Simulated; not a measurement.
# YAl3: one candidate structure

Aim: relax YAl3 from this start, structure listed in a database for this formula (P6_3/mmc, No. 194), and see where it ends.

Program: an electronic-structure code. Level of theory: DFT PBE, scalar-relativistic, plane waves, PAW. These are calculated values, not measurements.

## Step 1: The system as given

It takes space group P6_3/mmc (No. 194, hexagonal). The conventional cell has a = 6.266 Å, b = 6.266 Å, c = 4.595 Å, α = 90.00°, β = 90.00°, γ = 120.00°. Around Y (site symmetry -6m2) lie 12 Al at 3.07 to 3.14 Å. Al (site symmetry mm2) has 6 Al at 2.73 to 2.79 Å and 4 Y at 3.07 to 3.14 Å as nearest neighbours.

Structure file:

```cif
data_structure
_symmetry_space_group_name_H-M 'P6_3/mmc'
_symmetry_Int_Tables_number 194
_cell_length_a 6.2658
_cell_length_b 6.2658
_cell_length_c 4.5946
_cell_angle_alpha 90.000
_cell_angle_beta 90.000
_cell_angle_gamma 120.000
_cell_volume 156.22
loop_
_atom_site_label
_atom_site_type_symbol
_atom_site_symmetry_multiplicity
_atom_site_Wyckoff_symbol
_atom_site_fract_x
_atom_site_fract_y
_atom_site_fract_z
_atom_site_occupancy
Y1 Y 2 d 0.33333 0.66667 0.75000 1
Al1 Al 6 h 0.14521 0.29041 0.25000 1
```

## Step 2: Probe: one point at the start

Input file input.yaml:

```yaml
crystal:
  lattice:
    - [6.2658481831, 0.0, 0.0]
    - [-3.1329240915, 5.4263837028, 0.0]
    - [0.0, 0.0, 4.59464322]
  atoms:
    - { symbol: "Y", position: [0.33333333, 0.66666667, 0.75] }
    - { symbol: "Y", position: [0.66666667, 0.33333333, 0.25] }
    - { symbol: Al, position: [0.14520638, 0.29041276, 0.25] }
    - { symbol: Al, position: [0.70958724, 0.85479362, 0.25] }
    - { symbol: Al, position: [0.14520638, 0.85479362, 0.25] }
    - { symbol: Al, position: [0.85479362, 0.70958724, 0.75] }
    - { symbol: Al, position: [0.29041276, 0.14520638, 0.75] }
    - { symbol: Al, position: [0.85479362, 0.14520638, 0.75] }
basis:
  ecutwfc: 420
kpoints:
  mp_grid: { grid: [3, 3, 4] }
hamiltonian:
  xc: pbe
scf:
  occupations: { method: gaussian, width: 0.1 }
  lower_state_search: "off"
output:
  forces: true
  stress: true
  eigenvalues: true
```

Started as:

```console
> dft run input.yaml --threads 1 --pin off --max-ram 2560MiB --backend cpu --events-out ev --progress --plain --runs-dir out
```

The log of the run (excerpt; [...] marks lines left out):

```text
Warning: RAYON_NUM_THREADS=1 ignored (pool sized by the plan → 1); use --threads N
[...]
Pseudopotentials: kind: paw
Pseudopotential: Y, paw, valence charge 11, recommended cutoff 420 eV (normal), Y.paw
Pseudopotential: Al, paw, valence charge 3, recommended cutoff 420 eV (normal), Al.paw
Functional definition: PBE
[...]
Crystal: 8 atoms, lattice volume = 156.222 Å³
Basis set: ecut = 420 eV, 3063 PW (Γ), exchange–correlation on 90×90×64 points (8 copies of the dense FFT grid, shifted against one another)
Bands: 28, of which v1, the nominal top of the filled ones, is band 20 counted from 1 (19 counted from 0)
Symmetry: 24 space group operations
Space group: P63/mmc (ITA 194), of the structure as read, at distance tolerance 5.4e-5 Å
k-points: 9 of 36
[...]
SCF iter   1: F=—  HF=-10925.855268 eV  |F-HF|=—  |Δ(HF+E_count)|=         —  Δρ=2.49e-3  dr2=3.23e-2  ethr=1.77e-3  ⟨swp⟩=6.1  Hψ=1201  notcnv=0
[...]
SCF iter   6: F=-10925.848837 eV  HF=-10925.848837 eV  |F-HF|=7.89e-10  |Δ(HF+E_count)|=   1.07e-8  Δρ=6.20e-7  dr2=1.22e-9  ethr=2.14e-10  ⟨swp⟩=2.1  Hψ=761  notcnv=0
[...]
SCF converged after 6 iterations
Free energy (F): -10925.848837 eV
[...]
E sigma→0 (E₀):  -10925.844397 eV
Entropy (-TS):   -0.008881 eV (-1.110 meV/atom)
Fermi energy:    8.734932 eV
[...]
--- Forces (eV/Å), atoms counted from 1 ---
  atom   1  Y      0.00000000    -0.00000000     0.00000000
  atom   2  Y     -0.00000000     0.00000000     0.00000000
  atom   3  Al     0.00000000     0.48684532     0.00000000
  atom   4  Al    -0.42162042    -0.24342266     0.00000000
  atom   5  Al     0.42162042    -0.24342266     0.00000000
  atom   6  Al    -0.00000000    -0.48684532     0.00000000
  atom   7  Al     0.42162042     0.24342266     0.00000000
  atom   8  Al    -0.42162042     0.24342266     0.00000000
[...]
--- Stress (GPa, compression-positive) ---
        2.384414       0.000000       0.000000
        0.000000       2.384414       0.000000
        0.000000       0.000000      -2.158058
  P = ⅓ Tr σ = 0.8703 GPa (8.703 kbar)
--- Band table (eV; the first three rows and the last of 9) ---
  k-point 0: bands = ["-33.3708", "-33.3639", "-13.4725", "-13.4725", "-13.4681", "-13.4256", "-13.4177", "-13.4177", "-0.9547", "3.1213", "3.1213", "4.5599", "5.0430", "5.7018", "5.7018", "5.7352", "7.1912", "8.3576", "8.3576", "8.8229", "8.8229", "9.3605", "9.3605", "10.2685", [...]
[...]
```

It took 4.1 s on 1 thread of Arm Neoverse V1, shared host; peak memory 0.36 GiB.

Read-out: pressure 0.9 GPa, largest force 0.49 eV/Å, gap on this mesh none (metal). With stress or forces this large, a rough relaxation on a coarse mesh goes ahead of the careful one.

## Step 3: Coarse relaxation

input.yaml, as its differences from that of step 2:

```diff
@@ -27 +27,6 @@
   eigenvalues: true
+relax:
+  adjacent_minimum: "off"
+  f_tol: 0.04
+  max_steps: 70
+  cell: { stress_tol: 0.4 }
```

Started as:

```console
> dft run input.yaml --threads 1 --pin off --max-ram 2560MiB --backend cpu --events-out ev --progress --plain --runs-dir out
```

The log of the run:

```text
Warning: RAYON_NUM_THREADS=1 ignored (pool sized by the plan → 1); use --threads N
Engine: dft, aarch64-unknown-linux-gnu
[... 4 set-up lines as earlier in the session ...]
  parameter kappa = 0.804
  parameter beta = 0.06672455060314922
  exchange = pbe_x(kappa = kappa, mu = beta*pi^2/3)
  correlation = pbe_c(beta = beta)
Crystal: 8 atoms, lattice volume = 156.222 Å³
Basis set: ecut = 420 eV, 3063 PW (Γ), exchange–correlation on 90×90×64 points (8 copies of the dense FFT grid, shifted against one another)
Bands: 28, of which v1, the nominal top of the filled ones, is band 20 counted from 1 (19 counted from 0)
[... 2 set-up lines as earlier in the session ...]
k-points: 9 of 36
Non-local potential: Y, projectors of the file, l = 0: 3, l = 1: 2, l = 2: 2, l = 3: 1
Non-local potential: Al, projectors of the file, l = 0: 2, l = 1: 2, l = 2: 1
PAW form: soft (Blöchl's): semilocal exchange-correlation on the pseudo side does not see the compensation charge
PAW one-centre angular grid: Y, 590 points (default); XC on 64 Gauss nodes
PAW one-centre angular grid: Al, 110 points (default); XC on 64 Gauss nodes
Initial density: superposition of atomic densities (neutral atoms: chi_scale 0, normalization atom), corrected by the library's trained network
Initial wavefunctions: pseudopotential atomic-orbital guess
Functional: x = pbe(κ = 0.804, μ = 0.2195149727645171), c = pbe(β = 0.06672455060314922)
SCF iter   1: F=—  HF=-10925.855268 eV  |F-HF|=—  |Δ(HF+E_count)|=         —  Δρ=2.49e-3  dr2=3.23e-2  ethr=1.77e-3  ⟨swp⟩=6.1  Hψ=1201  notcnv=0
preconditioner: auto → Resta (q_TF=auto, 2.174 Å⁻¹)  ε∞=7.7  [insulator: Δε(μ)=0.248 eV  Ē_g=5.604 eV  σ=0.100 eV  W_gap=0.84  n_scr=26 (ndim 8)  ℏωp=14.6 eV  f_vac=0.000  D(μ)=1.69/eV (n_scr^D=8)  ε∞_Penn≈7.7]
SCF iter   2: F=—  HF=-10925.850032 eV  |F-HF|=—  |Δ(HF+E_count)|=   5.24e-3  Δρ=1.29e-3  dr2=5.92e-3  ethr=8.08e-5  ⟨swp⟩=1.1  Hψ=325  notcnv=0
SCF iter   3: F=—  HF=-10925.848747 eV  |F-HF|=—  |Δ(HF+E_count)|=   1.29e-3  Δρ=2.39e-4  dr2=1.01e-4  ethr=1.48e-5  ⟨swp⟩=2.0  Hψ=308  notcnv=0
SCF iter   4: F=—  HF=-10925.848731 eV  |F-HF|=—  |Δ(HF+E_count)|=   1.56e-5  Δρ=3.77e-5  dr2=3.10e-6  ethr=2.52e-7  ⟨swp⟩=2.1  Hψ=314  notcnv=0
SCF iter   5: F=—  HF=-10925.848837 eV  |F-HF|=—  |Δ(HF+E_count)|=   1.06e-4  Δρ=6.52e-6  dr2=8.79e-8  ethr=2.50e-10  ⟨swp⟩=7.9  Hψ=1274  notcnv=0
SCF iter   6: F=-10925.848837 eV  HF=-10925.848837 eV  |F-HF|=9.13e-10  |Δ(HF+E_count)|=   1.12e-8  Δρ=6.30e-7  dr2=1.35e-9  ethr=2.20e-10  ⟨swp⟩=2.0  Hψ=785  notcnv=0
SCF 1 converged in 6 iterations: F = -10925.848837 eV  dr2 = 1.35e-9
relax step   1: F+E_penalty+E_count = -10925.84883715 eV  Δ(F+E_penalty+E_count) = +0.000e0 eV  max|allowed force component| = 4.868e-1 eV/Å  Δτ_max = 0.0000 Å  P = +0.870 GPa  Ω = 156.222 Å³  (6 SCF iters, dr2 threshold 1.00e-7 eV, accepted)
Crystal: 8 atoms, lattice volume = 155.782 Å³
Basis set: ecut = 420 eV, 3027 PW (Γ), exchange–correlation on 90×90×64 points (8 copies of the dense FFT grid, shifted against one another)
Initial density: handed on by an earlier stage of this run
Initial wavefunctions: those handed on with the density
iter 1 solved again at ethr=1.93e-4 eV; its pass at ethr=3.10e-3 eV (dr2=7.73e-2 eV) is discarded
SCF iter   1: F=—  HF=-10925.911851 eV  |F-HF|=—  |Δ(HF+E_count)|=         —  Δρ=3.43e-3  dr2=7.76e-2  ethr=1.93e-4  ⟨swp⟩=1.0  Hψ=1488  notcnv=0
preconditioner: auto → Resta (q_TF=auto, 2.175 Å⁻¹)  ε∞=7.9  [insulator: Δε(μ)=0.193 eV  Ē_g=5.561 eV  σ=0.100 eV  W_gap=0.82  n_scr=26 (ndim 8)  ℏωp=14.6 eV  f_vac=0.000  D(μ)=1.80/eV (n_scr^D=8)  ε∞_Penn≈7.9]
SCF iter   2: F=—  HF=-10925.896317 eV  |F-HF|=—  |Δ(HF+E_count)|=   1.55e-2  Δρ=1.74e-3  dr2=1.56e-2  ethr=1.93e-4  ⟨swp⟩=1.3  Hψ=262  notcnv=0
SCF iter   3: F=—  HF=-10925.892530 eV  |F-HF|=—  |Δ(HF+E_count)|=   3.79e-3  Δρ=3.37e-4  dr2=2.22e-4  ethr=3.91e-5  ⟨swp⟩=2.0  Hψ=331  notcnv=0
SCF iter   4: F=—  HF=-10925.892654 eV  |F-HF|=—  |Δ(HF+E_count)|=   1.24e-4  Δρ=6.60e-5  dr2=7.92e-6  ethr=5.54e-7  ⟨swp⟩=2.2  Hψ=419  notcnv=0
SCF iter   5: F=-10925.892654 eV  HF=-10925.892654 eV  |F-HF|=1.50e-8  |Δ(HF+E_count)|=   7.33e-7  Δρ=7.65e-6  dr2=6.96e-8  ethr=2.00e-9  ⟨swp⟩=6.8  Hψ=1107  notcnv=0
SCF 2 converged in 5 iterations: F = -10925.892654 eV  dr2 = 6.96e-8
relax step   2: F+E_penalty+E_count = -10925.89265360 eV  Δ(F+E_penalty+E_count) = -4.382e-2 eV  max|allowed force component| = 2.120e-1 eV/Å  Δτ_max = 0.0549 Å  P = +0.786 GPa  Ω = 155.782 Å³  energy of the carried Pulay correction = +1.292e-4 eV  (5 SCF iters, dr2 threshold 8.00e-7 eV, accepted)
Crystal: 8 atoms, lattice volume = 156.856 Å³
Basis set: ecut = 420 eV, 3051 PW (Γ), exchange–correlation on 90×90×64 points (8 copies of the dense FFT grid, shifted against one another)
iter 1 solved again at ethr=2.08e-5 eV; its pass at ethr=3.10e-3 eV (dr2=8.31e-3 eV) is discarded
SCF iter   1: F=—  HF=-10925.934174 eV  |F-HF|=—  |Δ(HF+E_count)|=         —  Δρ=1.22e-3  dr2=8.26e-3  ethr=2.08e-5  ⟨swp⟩=1.3  Hψ=1369  notcnv=0
preconditioner: auto → Resta (q_TF=auto, 2.173 Å⁻¹)  ε∞=7.8  [insulator: Δε(μ)=0.288 eV  Ē_g=5.582 eV  σ=0.100 eV  W_gap=0.90  n_scr=26 (ndim 8)  ℏωp=14.5 eV  f_vac=0.000  D(μ)=1.63/eV (n_scr^D=6)  ε∞_Penn≈7.8]
SCF iter   2: F=—  HF=-10925.932512 eV  |F-HF|=—  |Δ(HF+E_count)|=   1.66e-3  Δρ=6.42e-4  dr2=1.80e-3  ethr=2.07e-5  ⟨swp⟩=1.3  Hψ=262  notcnv=0
SCF iter   3: F=—  HF=-10925.932052 eV  |F-HF|=—  |Δ(HF+E_count)|=   4.60e-4  Δρ=1.16e-4  dr2=2.86e-5  ethr=4.49e-6  ⟨swp⟩=2.0  Hψ=328  notcnv=0
SCF iter   4: F=—  HF=-10925.932194 eV  |F-HF|=—  |Δ(HF+E_count)|=   1.41e-4  Δρ=1.74e-5  dr2=5.19e-7  ethr=2.00e-9  ⟨swp⟩=4.6  Hψ=1133  notcnv=0
SCF iter   5: F=-10925.932194 eV  HF=-10925.932194 eV  |F-HF|=2.70e-9  |Δ(HF+E_count)|=   1.09e-9  Δρ=2.62e-6  dr2=7.66e-9  ethr=1.30e-9  ⟨swp⟩=2.0  Hψ=767  notcnv=0
SCF 3 converged in 5 iterations: F = -10925.932194 eV  dr2 = 7.66e-9
relax step   3: F+E_penalty+E_count = -10925.93219354 eV  Δ(F+E_penalty+E_count) = -3.954e-2 eV  max|allowed force component| = 2.093e-2 eV/Å  Δτ_max = 0.0180 Å  P = +0.187 GPa  Ω = 156.856 Å³  energy of the carried Pulay correction = -1.855e-4 eV  (5 SCF iters, dr2 threshold 8.00e-7 eV, accepted)
Crystal: 8 atoms, lattice volume = 157.099 Å³
iter 1 solved again at ethr=3.61e-6 eV; its pass at ethr=3.10e-3 eV (dr2=1.44e-3 eV) is discarded
SCF iter   1: F=—  HF=-10925.933319 eV  |F-HF|=—  |Δ(HF+E_count)|=         —  Δρ=4.55e-4  dr2=1.55e-3  ethr=3.61e-6  ⟨swp⟩=2.0  Hψ=1305  notcnv=0
preconditioner: auto → Resta (q_TF=auto, 2.172 Å⁻¹)  ε∞=7.8  [insulator: Δε(μ)=0.189 eV  Ē_g=5.558 eV  σ=0.100 eV  W_gap=0.76  n_scr=26 (ndim 8)  ℏωp=14.5 eV  f_vac=0.000  D(μ)=1.61/eV (n_scr^D=6)  ε∞_Penn≈7.8]
SCF iter   2: F=—  HF=-10925.932997 eV  |F-HF|=—  |Δ(HF+E_count)|=   3.21e-4  Δρ=2.04e-4  dr2=2.44e-4  ethr=3.61e-6  ⟨swp⟩=2.1  Hψ=313  notcnv=0
SCF iter   3: F=—  HF=-10925.933069 eV  |F-HF|=—  |Δ(HF+E_count)|=   7.17e-5  Δρ=5.23e-5  dr2=6.95e-6  ethr=6.09e-7  ⟨swp⟩=2.0  Hψ=322  notcnv=0
SCF iter   4: F=-10925.933068 eV  HF=-10925.933068 eV  |F-HF|=1.63e-7  |Δ(HF+E_count)|=   1.53e-6  Δρ=1.05e-5  dr2=2.90e-7  ethr=1.32e-9  ⟨swp⟩=6.0  Hψ=1009  notcnv=0
SCF 4 converged in 4 iterations: F = -10925.933068 eV  dr2 = 2.90e-7
relax step   4: F+E_penalty+E_count = -10925.93306750 eV  Δ(F+E_penalty+E_count) = -8.740e-4 eV  max|allowed force component| = 8.104e-3 eV/Å  Δτ_max = 0.0063 Å  P = -0.049 GPa  Ω = 157.099 Å³  energy of the carried Pulay correction = -2.567e-4 eV  (4 SCF iters, dr2 threshold 5.28e-7 eV, accepted)
Initial wavefunctions: pseudopotential atomic-orbital guess (no wavefunctions were taken with the density)
iter 1 solved again at ethr=1.88e-7 eV; its pass at ethr=3.10e-3 eV (dr2=7.53e-5 eV) is discarded
SCF iter   1: F=—  HF=-10925.933313 eV  |F-HF|=—  |Δ(HF+E_count)|=         —  Δρ=1.67e-5  dr2=3.33e-7  ethr=1.88e-7  ⟨swp⟩=3.0  Hψ=1785  notcnv=0
preconditioner: auto → Resta (q_TF=auto, 2.172 Å⁻¹)  ε∞=7.8  [insulator: Δε(μ)=0.199 eV  Ē_g=5.562 eV  σ=0.100 eV  W_gap=0.78  n_scr=26 (ndim 8)  ℏωp=14.5 eV  f_vac=0.000  D(μ)=1.60/eV (n_scr^D=6)  ε∞_Penn≈7.8]
SCF iter   2: F=—  HF=-10925.933447 eV  |F-HF|=—  |Δ(HF+E_count)|=   1.34e-4  Δρ=8.78e-6  dr2=7.92e-8  ethr=8.33e-10  ⟨swp⟩=2.1  Hψ=406  notcnv=0
SCF iter   3: F=—  HF=-10925.933447 eV  |F-HF|=—  |Δ(HF+E_count)|=   1.07e-7  Δρ=1.84e-6  dr2=5.69e-9  ethr=1.98e-10  ⟨swp⟩=2.8  Hψ=413  notcnv=0
SCF iter   4: F=-10925.933447 eV  HF=-10925.933447 eV  |F-HF|=7.82e-11  |Δ(HF+E_count)|=  7.69e-10  Δρ=2.47e-7  dr2=5.89e-11  ethr=1.28e-11  ⟨swp⟩=4.6  Hψ=793  notcnv=0
SCF 5 converged in 4 iterations: F = -10925.933447 eV  dr2 = 5.89e-11
relax step   5: F+E_penalty+E_count = -10925.93344714 eV  Δ(F+E_penalty+E_count) = -3.796e-4 eV  max|allowed force component| = 7.960e-3 eV/Å  Δτ_max = 0.0000 Å  P = -0.045 GPa  Ω = 157.099 Å³  stress off target by 8.10e-2 GPa  SCF on the basis re-selected at this cell (its energy is not comparable with the rows above)  (4 SCF iters)
basis re-selected at this cell: Δ(F+E_penalty+E_count) = -3.796e-4 eV, ΔP = +0.004 GPa vs the last step (what re-selecting the basis moved, of the pressure what is left beyond the Pulay correction that the steps carried, after the strain that the cell walked since its last selection, with what the two solves' SCF thresholds leave and, on support functions, any second-order correction that the steps lacked; it is no measure of the basis error at this ecutwfc). This SCF's stress stands 8.10e-2 GPa from its target on what of the cell is left free (relax.cell.stress_tol is 4.00e-1 GPa) and its largest allowed force component is 7.96e-3 eV/Å (relax.f_tol is 4.00e-2 eV/Å): within both
SCF converged after 4 iterations
Free energy (F): -10925.933447 eV
Harris-Foulkes:  -10925.933447 eV  (|F-HF|=7.82e-11)
Internal energy: -10925.925461 eV  (E = F + TS)
E sigma→0 (E₀):  -10925.929454 eV
Entropy (-TS):   -0.007986 eV (-0.998 meV/atom)
Fermi energy:    8.653164 eV
--- Per-component energies (eV) ---
  E_band       = -170.877915
  E_kinetic    = 747.940720
  E_local      = -1374.590798  (includes V_loc(G=0)·N_el)
  E_nonlocal   = 162.914427
  E_hartree    = 497.538565
  E_xc         = -585.942225
  E_vxc        = -573.168674  (∫ρ·V_xc dr)
  E_paw        = -8455.533584  (= ΣΔE_a)
  E_vpaw       = -129.050798  (= ΣTr[D̂ρ^β])
  E_aug_tail   = -0.000007  (compensation charges beyond the density's cutoff)
  E_ewald      = -1918.252559
  E_smearing   = -0.007986  (= −TS)
  E_closure    = -0.000000  (closes the sum)
  Σ components = -10925.933447   (vs F -10925.933447, Δ=0.00e0)
--- Forces (eV/Å), atoms counted from 1 ---
  atom   1  Y     -0.00000000     0.00000000     0.00000000
  atom   2  Y      0.00000000     0.00000000     0.00000000
  atom   3  Al    -0.00000000    -0.00796050     0.00000000
  atom   4  Al     0.00689399     0.00398025     0.00000000
  atom   5  Al    -0.00689399     0.00398025     0.00000000
  atom   6  Al     0.00000000     0.00796050     0.00000000
  atom   7  Al    -0.00689399    -0.00398025     0.00000000
  atom   8  Al     0.00689399    -0.00398025     0.00000000
  max |Σ_I F_I| component: 2.17e-17 eV/Å
--- Stress (GPa, compression-positive) ---
       -0.027186       0.000000       0.000000
       -0.000000      -0.027186       0.000000
        0.000000       0.000000      -0.081018
  P = ⅓ Tr σ = -0.0451 GPa (-0.451 kbar)
--- Band table (eV; the first three rows and the last of 9) ---
  k-point 0: bands = ["-33.4282", "-33.4215", "-13.5345", "-13.5345", "-13.5310", "-13.4902", "-13.4797", "-13.4797", "-0.8306", "3.1026", "3.1026", "4.5503", "4.9551", "5.5144", "5.5144", "5.9672", "7.3546", "8.3650", "8.3650", "8.7144", "8.7144", "9.4485", "9.4485", "10.1272", "10.9741", "10.9741", "11.9041", "12.1298"]
  k-point 1: bands = ["-33.4268", "-33.4220", "-13.5446", "-13.5243", "-13.5243", "-13.5160", "-13.4855", "-13.4855", "-0.3603", "3.0876", "3.4629", "3.4629", "5.0731", "5.4754", "5.4754", "6.3924", "6.8046", "6.8046", "7.6262", "7.6262", "9.4688", "10.4200", "10.5206", "10.7552", "10.7552", "12.0972", "12.0972", "12.5244"]
  k-point 2: bands = ["-33.4239", "-33.4239", "-13.5498", "-13.5498", "-13.5027", "-13.5027", "-13.5027", "-13.5027", "0.9945", "0.9945", "4.4875", "4.4875", "4.4875", "4.4875", "6.3169", "6.3169", "6.5928", "6.5928", "6.5928", "6.5928", "9.8598", "9.8598", "11.5720", "11.5720", "11.7814", "11.7814", "11.7814", "11.7814"]
  k-point 8: bands = ["-33.4238", "-33.4238", "-13.5689", "-13.5689", "-13.5046", "-13.5046", "-13.4846", "-13.4846", "1.5107", "1.5107", "3.5120", "3.5120", "3.6464", "3.6464", "6.7298", "6.7298", "7.2879", "7.2879", "8.1385", "8.1385", "9.7946", "9.7946", "10.5599", "10.5599", "11.1887", "11.1887", "11.3759", "11.3759"]
--- Relaxed structure (4 steps of the walk, 4 accepted, 1 SCFs on fresh bases) ---
  F+E_penalty+E_count = -10925.93344714 eV   max|allowed force component| = 7.960e-3 eV/Å   (the final SCF, on the basis selected at the relaxed cell)
  cell:  # Å, volume = 157.0995 Å³
    - [6.308893859352746, -2.9065841450691124e-11, 0.0]
    - [-3.1544469296512014, 5.46366235199366, 0.0]
    - [0.0, 0.0, 4.557614785404832]
  atoms:
    - { symbol: Y, position: [0.3333333333333334, 0.6666666666666667, 0.75] }
    - { symbol: Y, position: [0.6666666666666667, 0.3333333333333334, 0.25000000000000006] }
    - { symbol: Al, position: [0.1491883945907448, 0.2983767891814896, 0.25000000000000006] }
    - { symbol: Al, position: [0.7016232108185108, 0.8508116054092555, 0.25000000000000006] }
    - { symbol: Al, position: [0.1491883945907449, 0.8508116054092557, 0.25000000000000006] }
    - { symbol: Al, position: [0.8508116054092556, 0.7016232108185105, 0.75] }
    - { symbol: Al, position: [0.2983767891814895, 0.14918839459074476, 0.75] }
    - { symbol: Al, position: [0.8508116054092555, 0.14918839459074476, 0.75] }
```

It took 15 s on 1 thread of Arm Neoverse V1, shared host; peak memory 0.38 GiB.

Relaxation path:

| step | E - E(step 1) (eV/cell) | largest force component (eV/Å) | pressure (GPa) | volume (Å³) |
| --- | --- | --- | --- | --- |
| 1 | 0.0000 | 0.4868 | 0.87 | 156.22 |
| 2 | -0.0438 | 0.2120 | 0.79 | 155.78 |
| 3 | -0.0834 | 0.0209 | 0.19 | 156.86 |
| 4 | -0.0842 | 0.0081 | -0.05 | 157.10 |
| 5 | -0.0846 | 0.0080 | -0.05 | 157.10 |

Step 1 is the start. Step 5 repeats the geometry before it on a plane-wave basis chosen anew for that cell, so its energy need not be comparable with the rows above.

|  | before | after | change |
| --- | --- | --- | --- |
| a (Å) | 6.266 | 6.309 | +0.7 % |
| b (Å) | 6.266 | 6.309 | +0.7 % |
| c (Å) | 4.595 | 4.558 | -0.8 % |
| volume (Å³/atom) | 19.53 | 19.64 | +0.6 % |
| shortest distance (Å) | 2.730 | 2.802 | +2.7 % |
| space group (0.01 Å) | P6_3/mmc | P6_3/mmc | same |

The run keeps the 24 symmetry operations of the start, so it could not have lowered the symmetry.

(Continued in part 2 of 2.)
